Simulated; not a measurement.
**CdBr2: normal modes**

The task, for CdBr2: get the zone-centre phonons.

The COD entry's cell or inner coordinates are ideal or old and differ from later refinements, so a difference from it is no clean test against experiment.

Program: an electronic-structure code. Level of theory: DFT PBEsol, scalar-relativistic, plane waves, PAW. These are calculated values, not measurements.

2 further runs of the same task are left out: 2 set aside as unsound or not needed.

### Step 1. The starting structure

It takes space group R-3m (No. 166, trigonal). The conventional cell has a = 3.969 Å, b = 3.969 Å, c = 19.709 Å, α = 90.00°, β = 90.00°, γ = 120.00°. Cd (site symmetry -3m) has 6 Br at 2.77 Å as nearest neighbours. Around Br (site symmetry 3m) lie 3 Cd at 2.77 Å.

Coordinates:

```
CELL_PARAMETERS angstrom
1.98471 1.14587 6.56973
-1.98471 1.14587 6.56973
0.00000 -2.29174 6.56973
ATOMIC_POSITIONS crystal
Cd 0.00000 0.00000 0.00000
Br 0.25451 0.25451 0.25451
Br 0.74549 0.74549 0.74549
```

This cell was relaxed beforehand with the same method: volume 29.88 Å³/atom, gap on the mesh 2.86 eV.

### Step 2. Zero of the scan

File input.yaml:

```yaml
crystal:
  lattice:
    - [1.9847055653, 1.1458702923, 6.5697302606]
    - [-1.9847055653, 1.1458702923, 6.5697302606]
    - [0.0, -2.2917405848, 6.5697302606]
  atoms:
    - { symbol: Cd, position: [0.0, 0.0, 0.0] }
    - { symbol: Br, position: [0.254511227, 0.254511227, 0.254511227] }
    - { symbol: Br, position: [0.745488773, 0.745488773, 0.745488773] }
basis:
  ecutwfc: 420
kpoints:
  mp_grid: { grid: [9, 9, 9] }
hamiltonian:
  xc: pbesol
scf:
  occupations: { method: gaussian, width: 0.05 }
output:
  forces: true
  stress: true
  eigenvalues: true
```

Run with:

```sh
$ dft run input.yaml --threads 2 --pin off --max-ram 5120MiB --backend cpu --events-out ev --progress --plain --runs-dir out
```

What it wrote, cut to the lines that bear on the results:

```text
Warning: RAYON_NUM_THREADS=2 ignored (pool sized by the plan → 2); use --threads N
[...]
Pseudopotentials: kind: paw
Pseudopotential: Cd, paw, valence charge 20, recommended cutoff 420 eV (normal), Cd.paw
Pseudopotential: Br, paw, valence charge 7, recommended cutoff 420 eV (normal), Br.paw
Functional definition: PBEsol
[...]
Crystal: 3 atoms, lattice volume = 89.646 Å³
Basis set: ecut = 420 eV, 1767 PW (Γ), FFT grids on a1−a3, a2−a3, a3, exchange–correlation on 54×54×96 points (8 copies of the dense FFT grid, shifted against one another)
Bands: 21, of which v1, the nominal top of the filled ones, is band 17 counted from 1 (16 counted from 0)
Symmetry: 12 space group operations
Space group: R-3m (ITA 166), of the structure as read, at distance tolerance 4.5e-5 Å
k-points: 85 of 729
[...]
SCF iter   1: F=—  HF=-13659.584021 eV  |F-HF|=—  |Δ(HF+E_count)|=         —  Δρ=3.43e-3  dr2=1.17e-2  ethr=1.77e-3  ⟨swp⟩=6.0  Hψ=8665  notcnv=0
[...]
SCF iter   6: F=-13659.581186 eV  HF=-13659.581186 eV  |F-HF|=1.36e-8  |Δ(HF+E_count)|=   6.48e-7  Δρ=8.94e-6  dr2=9.56e-8  ethr=2.94e-10  ⟨swp⟩=6.9  Hψ=8892  notcnv=0
[...]
SCF converged after 6 iterations
Free energy (F): -13659.581186 eV
[...]
E sigma→0 (E₀):  -13659.581186 eV
Fermi energy:    5.130217 eV
[...]
--- Forces (eV/Å), atoms counted from 1 ---
  atom   1  Cd     0.00000000     0.00000000     0.00000000
  atom   2  Br     0.00000000     0.00000000    -0.00041273
  atom   3  Br     0.00000000    -0.00000000     0.00041273
[...]
--- Stress (GPa, compression-positive) ---
        0.002837       0.000000       0.000000
        0.000000       0.002837       0.000000
        0.000000       0.000000      -0.001380
  P = ⅓ Tr σ = 0.0014 GPa (0.014 kbar)
--- Band table (eV; the first three rows and the last of 85) ---
  k-point 0: bands = ["-96.8557", "-57.9658", "-57.9658", "-57.9644", "-10.1215", "-9.5576", "-3.2337", "-3.2337", "-3.0903", "-2.9078", "-2.9078", "0.3257", "3.2526", "3.2526", "3.3874", "3.6346", "3.6346", "6.5579", "8.9540", "11.7032", "11.7032"]
[...]
```

It took 4.1 s on 2 threads of Arm Neoverse V1, shared host; peak memory 0.41 GiB.

The reference gives a free energy of -13659.5812 eV, pressure 0.00 GPa, largest force 0.000 eV/Å and gap on the mesh 2.86 eV.

### Step 3. Changing settings: dispersion d4, occupations.width 0.2, chi_scale 0.1

input.yaml: that of step 2 with these lines changed.

```diff
@@ -15,7 +15,9 @@
   xc: pbesol
+  dispersion: d4
 scf:
-  occupations: { method: gaussian, width: 0.05 }
+  occupations: { method: gaussian, width: 0.2 }
+  initial_density: { chi_scale: 0.1 }
 output:
   forces: true
+  eigenvalues: true
   stress: true
-  eigenvalues: true
```

Run with:

```sh
$ dft run input.yaml --threads 2 --pin off --max-ram 5120MiB --backend cpu --events-out ev --progress --plain --runs-dir out
```

What it wrote, cut to the lines that bear on the results:

```text
Warning: RAYON_NUM_THREADS=2 ignored (pool sized by the plan → 2); use --threads N
[...]
Pseudopotentials: kind: paw
Pseudopotential: Cd, paw, valence charge 20, recommended cutoff 420 eV (normal), Cd.paw
Pseudopotential: Br, paw, valence charge 7, recommended cutoff 420 eV (normal), Br.paw
Functional definition: PBEsol
[...]
Crystal: 3 atoms, lattice volume = 89.646 Å³
Basis set: ecut = 420 eV, 1767 PW (Γ), FFT grids on a1−a3, a2−a3, a3, exchange–correlation on 54×54×96 points (8 copies of the dense FFT grid, shifted against one another)
Bands: 21, of which v1, the nominal top of the filled ones, is band 17 counted from 1 (16 counted from 0)
Symmetry: 12 space group operations
Space group: R-3m (ITA 166), of the structure as read, at distance tolerance 4.5e-5 Å
k-points: 85 of 729
[...]
SCF iter   1: F=—  HF=-13661.527777 eV  |F-HF|=—  |Δ(HF+E_count)|=         —  Δρ=5.49e-2  dr2=4.72e0  ethr=3.10e-3  ⟨swp⟩=5.3  Hψ=8198  notcnv=0
[...]
SCF iter   8: F=-13660.051624 eV  HF=-13660.051624 eV  |F-HF|=7.69e-8  |Δ(HF+E_count)|=   1.31e-6  Δρ=3.96e-6  dr2=2.11e-8  ethr=2.94e-10  ⟨swp⟩=8.1  Hψ=9521  notcnv=0
[...]
SCF converged after 8 iterations
Free energy (F): -13660.051624 eV
[...]
E sigma→0 (E₀):  -13660.051624 eV
Fermi energy:    5.150147 eV
[...]
--- Forces (eV/Å), atoms counted from 1 ---
  atom   1  Cd     0.00000000    -0.00000000     0.00000000
  atom   2  Br     0.00000000     0.00000000    -0.00746706
  atom   3  Br     0.00000000    -0.00000000     0.00746706
[...]
--- Stress (GPa, compression-positive) ---
       -0.801644       0.000000      -0.000000
        0.000000      -0.801644       0.000000
        0.000000       0.000000      -0.807374
  P = ⅓ Tr σ = -0.8036 GPa (-8.036 kbar)
--- Band table (eV; the first three rows and the last of 85) ---
  k-point 0: bands = ["-96.8556", "-57.9657", "-57.9657", "-57.9642", "-10.1214", "-9.5575", "-3.2337", "-3.2337", "-3.0903", "-2.9078", "-2.9078", "0.3257", "3.2527", "3.2527", "3.3875", "3.6347", "3.6347", "6.5579", "8.9540", "11.7032", "11.7032"]
[...]
```

Run time: 5.1 s. Hardware: 2 threads of Arm Neoverse V1, shared host; peak memory 0.39 GiB.

| run | ending | energy change | pressure (GPa) | gap (eV) | force (eV/Å) | cycles | time |
| --- | --- | --- | --- | --- | --- | --- | --- |
| step 2 | converged | 0 | 0.0 | 2.86 | 0.00 | 6 | 4.1 s |
| variant | converged | -156.8 meV/atom (σ→0) (offset of the dispersion model) | -0.8 | 2.86 | 0.01 | 8 | 5.1 s |

Changing the dispersion term, smearing and start moves the energy by -156.8 meV/atom (σ→0 values), and the pressure goes from 0.0 to -0.8 GPa. Cost: 8 SCF cycles against 6.

### Step 4. Harmonic modes of this cell

input.yaml: that of step 2 with these lines changed.

```diff
@@ -18,4 +18,8 @@
 output:
-  forces: true
-  stress: true
   eigenvalues: true
+phonons:
+  method: fd
+  supercell: [1, 1, 1]
+  amplitude: 0.02
+  eigenvectors: true
+  dielectric: false
```

Run with:

```sh
$ dft run input.yaml --threads 2 --pin off --max-ram 5120MiB --backend cpu --events-out ev --progress --plain --runs-dir out
```

What it wrote, cut to the lines that bear on the results:

```text
Warning: RAYON_NUM_THREADS=2 ignored (pool sized by the plan → 2); use --threads N
[...]
Pseudopotentials: kind: paw
Pseudopotential: Cd, paw, valence charge 20, recommended cutoff 420 eV (normal), Cd.paw
Pseudopotential: Br, paw, valence charge 7, recommended cutoff 420 eV (normal), Br.paw
Functional definition: PBEsol
[...]
Crystal: 3 atoms, lattice volume = 89.646 Å³
Basis set: ecut = 420 eV, 1767 PW (Γ), exchange–correlation on 96×96×96 points (8 copies of the dense FFT grid, shifted against one another)
Bands: 21, of which v1, the nominal top of the filled ones, is band 17 counted from 1 (16 counted from 0)
Symmetry: 12 space group operations
k-points: 85 of 729
[...]
SCF iter   1: F=—  HF=-13659.584032 eV  |F-HF|=—  |Δ(HF+E_count)|=         —  Δρ=3.43e-3  dr2=1.17e-2  ethr=1.77e-3  ⟨swp⟩=5.9  Hψ=8665  notcnv=0
[...]
Symmetry: 2 space group operations
[...]
--- Band table (eV; the first three rows and the last of 85) ---
  k-point 0: bands = ["-96.8557", "-57.9659", "-57.9659", "-57.9644", "-10.1215", "-9.5575", "-3.2338", "-3.2338", "-3.0904", "-2.9079", "-2.9079", "0.3257", "3.2526", "3.2526", "3.3874", "3.6347", "3.6347", "6.5579", "8.9539", "11.7031", "11.7031"]
[...]
--- Phonons: 3 displaced members + reference (amplitude 0.02 Å, Σ member SCF iterations 21) ---
  symmetry images taken by strict's conditions (phonons.symmetry_images: auto; settled by no image being taken that strict refuses)
  ASR residual: 2.513e-4 → 0.000e0 eV/Å²; symmetrization residual: 4.108e-5 eV/Å²
  largest component of a force at the reference: 4.5e-4 eV/Å
  ASR residual per site (eV/Å²): 2.51e-4 1.37e-4 1.37e-4
  Γ frequencies (cm⁻¹): 0.00 0.00 0.00 75.54 75.54 110.31 110.31 139.74 163.10
  density of states and harmonic sums: on the 18×18×18 q-mesh, interpolated from the force constants of a 1×1×1 supercell (no non-analytic term)
  largest difference from the sums on the solved wave vectors: F 6.89e-1 eV, S 9.47e-4 and C_V 2.58e-4 eV/K
[...]
```

Wall time 52 s (2 threads of Arm Neoverse V1, shared host); peak memory 0.73 GiB.

The modes, lowest first (cm⁻¹, without the LO–TO term): 1: 0, 2: 0, 3: 0, 4: 76, 5: 76, 6: 110, 7: 110, 8: 140, 9: 163. Three modes near zero are the rigid translations.

### Step 5. Outcome

```
                                                                             quantity                                                    value
                                                                                modes                                     9 from 0 to 163 cm⁻¹
step 3, run with dispersion d4, occupations.width 0.2, chi_scale 0.1 (against step 2)  -156.8 meV/atom; the pressure goes from 0.0 to -0.8 GPa
```

What this shows: The cell is stable against its own zone-centre modes, which says nothing of other wave vectors.
